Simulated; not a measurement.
Crystal: CrAuS2.

```xyz
4
Lattice="1.7411 1.0053 7.1543 -1.7411 1.0053 7.1543 0.0000 -2.0105 7.1543" Properties=species:S:1:pos:R:3 pbc="T T T"
Au    0.0000    0.0000    3.5908
Cr    0.0000    0.0000   14.3101
S     0.0000    0.0000    5.8959
S     0.0000    0.0000    1.2813
```

Alike in all runs: program unnamed; functional PBE; potentials or basis built-in PAW; cutoff 420 eV (not typed: the program's choice for these potentials); k mesh 9 × 9 × 9; occupations fermi-dirac, width 0.05 eV.

Starts and where they ended:

| start | free energy over the lowest (meV/atom) | net moment (μB) | site or absolute moments (μB) | gap |
| --- | --- | --- | --- | --- |
| no spin polarisation | 262.7 | - | - | none (metal or under the smearing width) |
| collinear spin, ferromagnetic start of up to 3 μB | 0.0 | 3.00 | Au +0.01; Cr +2.61; S -0.03, -0.02 | 0.36 eV |
| collinear spin, random start of up to 0.8 μB | 0.0 | 3.00 | Au +0.01; Cr +2.61; S -0.03, -0.02 | 0.36 eV |

Allowing spin polarisation gains 263 meV/atom. A still lower state may exist.

Caveats: odd divisions of the mesh miss points on the zone boundary, where band edges often lie, so the gap on the mesh can be too wide (some runs); spin-orbit coupling is left out, which moves the levels of the heavy elements (some runs); a cell with one magnetic atom can't hold antiferromagnetic order, which such compounds often take (some runs).

Run times: 3 timed runs behind this (PBE single point; inputs of 4 atoms) needed 5.2 to 20 s of wall time each, on 2 threads of Arm Neoverse V2. Launch command: `dft run input.yaml --threads 2 --pin off --max-ram 5632MiB --backend cpu --events-out ev --progress --plain --runs-dir out`. The hosts were shared, and the program was a development build.
